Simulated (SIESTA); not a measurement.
The system is W3N4.

```
CELL_PARAMETERS angstrom
4.12200 0.00000 0.00000
0.00000 4.12200 0.00000
0.00000 0.00000 4.12200
ATOMIC_POSITIONS crystal
W 0.50000 0.00000 0.50000
W 0.00000 0.50000 0.50000
W 0.50000 0.50000 0.00000
N 0.00000 0.00000 0.50000
N 0.00000 0.50000 0.00000
N 0.50000 0.00000 0.00000
N 0.50000 0.50000 0.50000
```

```yaml
Program: SIESTA 5.4.2
Task: single point
Functional: PBE
Potentials_or_basis: PseudoDojo 0.4 standard (PBE files)
Basis: DZP (energy shift 0.003 Ry; two zetas on semicore shells)
Grid_cutoff: 800 Ry
Energy_shift: 0.003 Ry
k_mesh: 7 × 7 × 7
Occupations: fermi-dirac, width 0.05 eV
Spin: no spin polarisation
```

On this cell: pressure 42.0 GPa; largest force zero by symmetry; band gap on the k mesh none (metal or under the smearing width).

The same run follows on a disturbed copy (atoms moved at random, drawn with an rms of 0.05 Å):

```
W N
1.0
     4.12200    0.00000    0.00000
     0.00000    4.12200    0.00000
     0.00000    0.00000    4.12200
W N
3 4
Direct
  0.50537 0.01290 0.50513
  0.00126 0.48702 0.48869
  0.49546 0.49159 0.99393
  0.00102 0.00809 0.50621
  0.99340 0.49801 0.99808
  0.50816 0.98322 0.00139
  0.48746 0.50295 0.50691
```

What changes?

The energy (extrapolated to zero smearing) moves by +5.4 meV/atom; pressure 43.6 GPa; largest force 1.822 eV/Å; band gap on the k mesh none (metal or under the smearing width).

Forces on the atoms (eV/Å):
```
W    0.328  0.189 -0.115
W   -0.988  0.568 -0.072
W    0.139 -0.784  0.844
N    0.226 -1.618 -0.201
N    0.090 -0.091 -0.253
N   -0.311  0.093  0.396
N    0.518  1.643 -0.595
```

Stress tensor (GPa, compression positive):
```
42.37  0.08  1.02
 0.08 46.62  0.04
 1.02  0.04 41.75
```

Caveats: short orbitals over semicore shells can move pressures by several GPa; the basis of atomic orbitals isn't converged, which shifts pressures, moduli and gaps; the pressure on the cell as given is tens of GPa (some runs).

Timing: of two timed runs behind this (PBE single point; inputs of 7 atoms), the shorter took 4.6 min of wall time and the longer 4.8 min, on one thread of Intel Xeon Platinum 8259CL (Skylake/Cascade Lake). Launch command of the longer: `siesta W3N4.fdf > W3N4.out 2>&1`. The hosts were shared with other jobs, which can slow a run.
